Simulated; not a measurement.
# BaS: Ti on a Ba site, part 4 of 4

Aim: make a Ti on a Ba site in a supercell of 32 atoms of BaS, relax it, in the charges +1, 0, -1, and find its formation energy, moment and surroundings.

DFT PBE, scalar-relativistic, plane waves, PAW.

**18. Charge -1 again, with another moment**

From the relaxed positions the run starts again with a total moment of 1 μB; the lower of the two states is kept.

input.yaml reads:

```yaml
crystal:
  lattice:
    - [-6.4285179494, 6.4285179494, 6.4285179494]
    - [6.4285179494, -6.4285179494, 6.4285179494]
    - [6.4285179494, 6.4285179494, -6.4285179494]
  atoms:
    - { symbol: Ti, position: [0.5, 0.0, 0.5], spin: 1.0 }
    - { symbol: Ba, position: [0.5, 0.2458531043, 0.2541468957] }
    - { symbol: Ba, position: [0.5, 0.5, 0.0] }
    - { symbol: Ba, position: [0.7458531043, 0.7541468957, 0.5] }
    - { symbol: Ba, position: [0.5, 0.7541468957, 0.7458531043] }
    - { symbol: Ba, position: [0.7458531043, 0.0, 0.2541468957] }
    - { symbol: Ba, position: [0.7458531043, 0.2458531043, -0.0082937913] }
    - { symbol: Ba, position: [0.0, 0.5, 0.5] }
    - { symbol: Ba, position: [0.7458531043, 0.4917062087, 0.7458531043] }
    - { symbol: Ba, position: [0.0082937913, 0.7541468957, 0.2541468957] }
    - { symbol: Ba, position: [0.0, 0.0, 0.0] }
    - { symbol: Ba, position: [0.2541468957, 0.2458531043, 0.5] }
    - { symbol: Ba, position: [-0.0082937913, 0.2458531043, 0.7458531043] }
    - { symbol: Ba, position: [0.2541468957, 0.5082937913, 0.2541468957] }
    - { symbol: Ba, position: [0.2541468957, 0.7541468957, 0.0082937913] }
    - { symbol: Ba, position: [0.2541468957, 0.0, 0.7458531043] }
    - { symbol: S, position: [0.5, 0.7654187561, 0.2654187561] }
    - { symbol: S, position: [0.5, 0.0, 0.0] }
    - { symbol: S, position: [0.5, 0.2345812439, 0.7345812439] }
    - { symbol: S, position: [0.75, 0.5, 0.25] }
    - { symbol: S, position: [0.5, 0.5, 0.5] }
    - { symbol: S, position: [0.75, 0.75, 0.0] }
    - { symbol: S, position: [0.7345812439, 0.0, 0.7345812439] }
    - { symbol: S, position: [0.0, 0.25, 0.25] }
    - { symbol: S, position: [0.7345812439, 0.2345812439, 0.5] }
    - { symbol: S, position: [0.0, 0.5, 0.0] }
    - { symbol: S, position: [0.0, 0.75, 0.75] }
    - { symbol: S, position: [0.2654187561, 0.0, 0.2654187561] }
    - { symbol: S, position: [0.0, 0.0, 0.5] }
    - { symbol: S, position: [0.25, 0.25, 0.0] }
    - { symbol: S, position: [0.25, 0.5, 0.75] }
    - { symbol: S, position: [0.2654187561, 0.7654187561, 0.5] }
  host:
    lattice:
      - [0.0, 3.2142589747, 3.2142589747]
      - [3.2142589747, 0.0, 3.2142589747]
      - [3.2142589747, 3.2142589747, 0.0]
    atoms:
      - { symbol: Ba, position: [0.0, 0.0, 0.0] }
      - { symbol: S, position: [0.5, 0.5, 0.5] }
total_charge: -1
basis:
  ecutwfc: 420
  xc_grid: 2
kpoints:
  mp_grid: { grid: [2, 2, 2], shift: [0.5, 0.5, 0.5] }
hamiltonian:
  xc: pbe
scf:
  occupations: { method: gaussian, width: 0.01 }
output:
  forces: true
  stress: false
  eigenvalues: true
  populations: true
  charged_corrections:
    defect_position: [0.5, 0.0, 0.5]
    epsilon: [[15.3131, 0.0, 0.0], [0.0, 15.3131, 0.0], [0.0, 0.0, 15.3131]]
  write_density: true
  write_potential: true
  elf: true
  volumetric_format: npy
magnetization:
  spin_polarized: true
relax:
  adjacent_minimum: "off"
  f_tol: 0.025
  max_steps: 45
```

Launch:

```console
> dft run input.yaml --threads 4 --pin off --max-ram 6144MiB --backend cpu --events-out ev --progress --plain --runs-dir out
```

The program printed (excerpt; [...] marks lines left out):

```text
Warning: RAYON_NUM_THREADS=4 ignored (pool sized by the plan → 4); use --threads N
[...]
Pseudopotentials: kind: paw
Pseudopotential: Ti, paw, valence charge 12, recommended cutoff 420 eV (normal), Ti.paw
Pseudopotential: Ba, paw, valence charge 10, recommended cutoff 420 eV (normal), Ba.paw
Pseudopotential: S, paw, valence charge 6, recommended cutoff 420 eV (normal), S.paw
Functional definition: PBE
[...]
Crystal: 32 atoms, lattice volume = 1062.656 Å³
[...]
--- Charged-cell corrections in eV (Makov–Payne, q = -1.000 e, ε = 15.313) ---
  F (periodic)     = -106232.124733  (uncorrected; the corrections below are reported, never added to it)
[...]
  F Makov-Payne    = -106231.991648  (F + E_corr1; no measured alignment; for a localised charge, not one spread in a band: unchecked)
  no potential alignment in this run, which stands beside a crystal: run the host's input off dft write-host-input, and read the two finished runs by dft place-levels (neither reads a slab, a wire or a sheet, whose cell leaves a vacuum)
--- Band table (eV) ---
```

**19. More of the same log: Ti on a Ba site (a), charge -1, atoms relaxed at the host's cell, started again with a moment of 1 muB**

The log, continued:

```text
[... 4 lines left out ...]
--- Relaxed structure (2 steps of the walk, 2 accepted, 0 SCFs on fresh bases) ---
  F+E_penalty+E_count = -106232.12473253 eV   max|allowed force component| = 4.654e-3 eV/Å
  atoms:
    - { symbol: Ti, position: [0.5000000000000001, 0.0, 0.5000000000000001] }
    - { symbol: Ba, position: [0.5000000000000001, 0.24585310432500004, 0.25414689567500004] }
    - { symbol: Ba, position: [0.5000000000000001, 0.5000000000000001, 0.0] }
    - { symbol: Ba, position: [0.7458531043250002, 0.7541468956750002, 0.5000000000000001] }
    - { symbol: Ba, position: [0.5, 0.7541468956750002, 0.7458531043250002] }
    - { symbol: Ba, position: [0.7458531043250002, 0.0, 0.25414689567500004] }
    - { symbol: Ba, position: [0.7458531043250001, 0.24585310432500002, -0.00829379135000008] }
    - { symbol: Ba, position: [0.0, 0.5000000000000001, 0.5000000000000001] }
    - { symbol: Ba, position: [0.7458531043250002, 0.4917062086500001, 0.7458531043250002] }
    - { symbol: Ba, position: [0.008293791349999996, 0.7541468956750002, 0.25414689567500004] }
    - { symbol: Ba, position: [0.0, 0.0, 0.0] }
    - { symbol: Ba, position: [0.25414689567500004, 0.24585310432500004, 0.5000000000000001] }
    - { symbol: Ba, position: [-0.00829379135000008, 0.24585310432500002, 0.7458531043250001] }
    - { symbol: Ba, position: [0.25414689567500004, 0.5082937913500001, 0.25414689567500004] }
    - { symbol: Ba, position: [0.25414689567500004, 0.7541468956750002, 0.008293791349999996] }
    - { symbol: Ba, position: [0.25414689567500004, 0.0, 0.7458531043250002] }
    - { symbol: S, position: [0.5, 0.7654187561, 0.2654187561] }
    - { symbol: S, position: [0.5000000000000001, 0.0, 0.0] }
    - { symbol: S, position: [0.5000000000000001, 0.2345812439000001, 0.7345812439000002] }
    - { symbol: S, position: [0.7500000000000002, 0.5000000000000001, 0.25000000000000006] }
    - { symbol: S, position: [0.5000000000000001, 0.5000000000000001, 0.5000000000000001] }
    - { symbol: S, position: [0.7500000000000001, 0.7500000000000001, 0.0] }
    - { symbol: S, position: [0.7345812439000001, 0.0, 0.7345812439000001] }
    - { symbol: S, position: [0.0, 0.25000000000000006, 0.25000000000000006] }
    - { symbol: S, position: [0.7345812439000002, 0.2345812439000001, 0.5000000000000001] }
    - { symbol: S, position: [0.0, 0.5000000000000001, 0.0] }
    - { symbol: S, position: [0.0, 0.7500000000000001, 0.7500000000000001] }
    - { symbol: S, position: [0.26541875610000004, 0.0, 0.26541875610000004] }
    - { symbol: S, position: [0.0, 0.0, 0.5000000000000001] }
    - { symbol: S, position: [0.25000000000000006, 0.25000000000000006, 0.0] }
    - { symbol: S, position: [0.25000000000000006, 0.5000000000000001, 0.7500000000000002] }
    - { symbol: S, position: [0.2654187561, 0.7654187561000001, 0.5000000000000001] }
--- Löwdin populations: 32 sites ---
  site symbol       q [e]    m [muB]
     0     Ti     11.3369     2.3514
     1     Ba      8.4031     0.0035
     2     Ba      8.4000     0.0008
     3     Ba      8.4031     0.0035
     4     Ba      8.4031     0.0035
     5     Ba      8.4031     0.0035
     6     Ba      8.4031     0.0035
     7     Ba      8.4000     0.0008
     8     Ba      8.4031     0.0035
     9     Ba      8.4031     0.0035
    10     Ba      8.4000     0.0008
    11     Ba      8.4031     0.0035
    12     Ba      8.4031     0.0035
    13     Ba      8.4031     0.0035
    14     Ba      8.4031     0.0035
    15     Ba      8.4031     0.0035
    16      S      7.2309    -0.0197
    17      S      7.3219    -0.0019
    18      S      7.2309    -0.0197
    19      S      7.3191    -0.0013
    20      S      7.3219    -0.0019
    21      S      7.3191    -0.0013
    22      S      7.2309    -0.0197
    23      S      7.3191    -0.0013
    24      S      7.2309    -0.0197
    25      S      7.3219    -0.0019
    26      S      7.3191    -0.0013
    27      S      7.2309    -0.0197
    28      S      7.3219    -0.0019
    29      S      7.3191    -0.0013
    30      S      7.3191    -0.0013
    31      S      7.2309    -0.0197
  spilling = 0.019454 (of n_electrons = 259.000000)
```

It took 57 s on 4 threads of Arm Neoverse V1, shared host; peak memory 3.2 GiB.

Relaxation path:

| step | energy from step 1 (eV/cell) | largest force component (eV/Å) |
| --- | --- | --- |
| 1 | 0.0000 | 0.0046 |
| 2 | 0.0000 | 0.0047 |

Step 1 is the start. Step 2 solves the same geometry again.

Total moment 3.00 μB. The largest moments inside atomic spheres (μB): Ti1 (1.85).

The maps below use the cell's axes, with the origin moved to put the defect at the centre.

Density in a lattice plane of the grid's cell (edges 11.13 and 11.13 Å, at 0.500 of the third edge), which holds Ti and Ba and S.

Ten even steps from '0' (-0.04 e/Å³) to '9' (10.29 e/Å³):
```
110000000001100000000001
000000000000000000000000
000000000000000000000000
000000111000000000100000
000001001000000000010000
000001110000000000100000
000000000000000000000000
000000000000000000000000
110000000001430000000000
010000000006960000000001
100000000003410000000001
000000000000000000000000
000000000000000000000000
000000100000000001110000
000001000000000010010000
000000100000000011100000
000000000000000000000000
000000000000000000000000
110000000000110000000001
010000000000000000000001
```
Columns run along the first of these edges and rows up along the second, over one cell in 24 and 20 even steps from the bottom left corner. Atoms in the plane (fractional): Ti at (0.50, 0.50), Ba at (0.75, 0.25), Ba at (1.00, 0.00), Ba at (0.25, 0.75), S at (0.50, 0.00), S at (0.73, 0.73), S at (0.27, 0.27), S at (1.00, 0.50).

ELF in the same plane.

Values, 12 rows by 12 columns:
```
0.87 0.18 0.03 0.02 0.11 0.81 0.86 0.56 0.03 0.22 0.06 0.80
0.03 0.03 0.12 0.86 0.76 0.10 0.28 0.03 0.56 0.84 0.67 0.06
0.02 0.02 0.86 0.04 0.87 0.03 0.03 0.32 0.85 0.02 0.84 0.22
0.31 0.11 0.76 0.87 0.24 0.05 0.12 0.39 0.86 0.85 0.56 0.03
0.86 0.81 0.10 0.03 0.05 0.10 0.53 0.04 0.39 0.32 0.03 0.56
0.02 0.86 0.28 0.03 0.12 0.53 0.00 0.53 0.12 0.03 0.28 0.86
0.86 0.56 0.03 0.32 0.39 0.04 0.53 0.10 0.05 0.03 0.10 0.81
0.31 0.03 0.56 0.85 0.86 0.39 0.12 0.05 0.24 0.87 0.76 0.11
0.02 0.22 0.84 0.02 0.85 0.32 0.03 0.03 0.87 0.04 0.86 0.02
0.03 0.06 0.67 0.84 0.56 0.03 0.28 0.10 0.76 0.86 0.12 0.03
0.87 0.80 0.06 0.22 0.03 0.56 0.86 0.81 0.11 0.02 0.03 0.18
0.05 0.87 0.03 0.02 0.31 0.86 0.02 0.86 0.31 0.02 0.03 0.87
```
Columns run along the first of these edges and rows up along the second, over one cell in 12 and 12 even steps from the bottom left corner. Atoms in the plane (fractional): Ti at (0.50, 0.50), Ba at (0.75, 0.25), Ba at (1.00, 0.00), Ba at (0.25, 0.75), S at (0.50, 0.00), S at (0.73, 0.73), S at (0.27, 0.27), S at (1.00, 0.50).

Both are smooth fields of the valence electrons: close to the nuclei they are not physical.

Spin density (up less down) in a lattice plane of the grid's cell (edges 11.13 and 11.13 Å, at 0.500 of the third edge), which holds Ti and Ba and S.

Ten even steps from '0' (-0.01 e/Å³) to '9' (1.64 e/Å³):
```
000000000000000000000000
000000000000000000000000
000000000000000000000000
000000000000000000000000
000000000000000000000000
000000000000000000000000
000000000000000000000000
000000000000000000000000
000000000001510000000000
000000000015951000000000
000000000001510000000000
000000000000000000000000
000000000000000000000000
000000000000000000000000
000000000000000000000000
000000000000000000000000
000000000000000000000000
000000000000000000000000
000000000000000000000000
000000000000000000000000
```
Columns run along the first of these edges and rows up along the second, over one cell in 24 and 20 even steps from the bottom left corner. Atoms in the plane (fractional): Ti at (0.50, 0.50), Ba at (0.75, 0.25), Ba at (1.00, 0.00), Ba at (0.25, 0.75), S at (0.50, 0.00), S at (0.73, 0.73), S at (0.27, 0.27), S at (1.00, 0.50).

Maxima of ELF outside the ion cores: 0.87 in the shell around S, 0.9 Å from S.

Both starts end within 3 meV of each other, with 3.00 and 3.00 μB.

**20. Formation energy and levels**

| charge | E(defect cell) - E(host) (eV) | image and alignment correction (eV) | over the neutral state, Fermi level at the valence top (eV) | formation energy (eV) | moment over the host's (μB) | largest move (Å) | neighbours |
| --- | --- | --- | --- | --- | --- | --- | --- |
| +1 | 3446.716 | -0.219 | -1.958 | 2.24 | 1.00 | 0.49 | 6 S at 2.73 Å |
| 0 | 3454.066 | 0.000 | 0.000 | 4.19 | 2.00 | 0.32 | 6 S at 2.89 Å |
| -1 | 3461.688 | 0.401 | 2.413 | 6.61 | 3.00 | 0.20 | 6 S at 3.02 Å |

Atoms are taken from and returned to the elements' standard states: Ba -5949.539 eV, Ti -2499.667 eV an atom at this level. Charged cells are corrected for image charges with the static dielectric tensor and aligned with the host's potential at far atoms (dft place-levels); the valence top of the host lies at 5.612 eV on the runs' scale, and no band-filling term is added.

| Fermi level (eV) | charge +1 | charge 0 | charge -1 |
| --- | --- | --- | --- |
| 0.00 | 2.24 | 4.19 | 6.61 |
| 0.56 | 2.79 | 4.19 | 6.05 |
| 1.12 | 3.35 | 4.19 | 5.49 |
| 1.68 | 3.91 | 4.19 | 4.93 |
| 2.23 | 4.47 | 4.19 | 4.37 |

**21. Results**

What follows sums up all 4 parts.

| quantity | value |
| --- | --- |
| formation energy, neutral | 4.19 eV |
| moment, neutral | 2.00 μB |
| nearest atoms after relaxation, one image of each, neutral | 6 S at 2.89 Å |
| level (+1/0) above the valence top | 1.96 eV |
| level (0/-1) above the valence top | 2.41 eV (outside the gap) |
| step 8, run with spin_polarizeds true, spin_polarized left out (against step 6) | refused |

In words: The neutral defect costs 4.19 eV against the elements. The neutral defect changes the cell's moment by 2.00 μB. Among the charges computed the stable one is +1 at the valence top, changing to 0 at 1.96 eV, in a gap of 2.23 eV. In charge -1 the extra carrier would gain by moving to a band edge of the host at this level and cell size; a small cell and a semilocal functional both favour that, so a real bound level isn't ruled out. The alignment term, up to 0.35 eV here, is marked as doubtful by the program in a cell of this size. Levels are placed in the host's Kohn-Sham gap, which is usually too small at this level and squeezes them. A cell of 32 sites leaves finite-size errors of tenths of an eV, or more where the defect fills or empties host bands. A distortion of lower symmetry was not tried. Where the defect's electrons or holes spill into a band, band filling in so small a cell adds more.
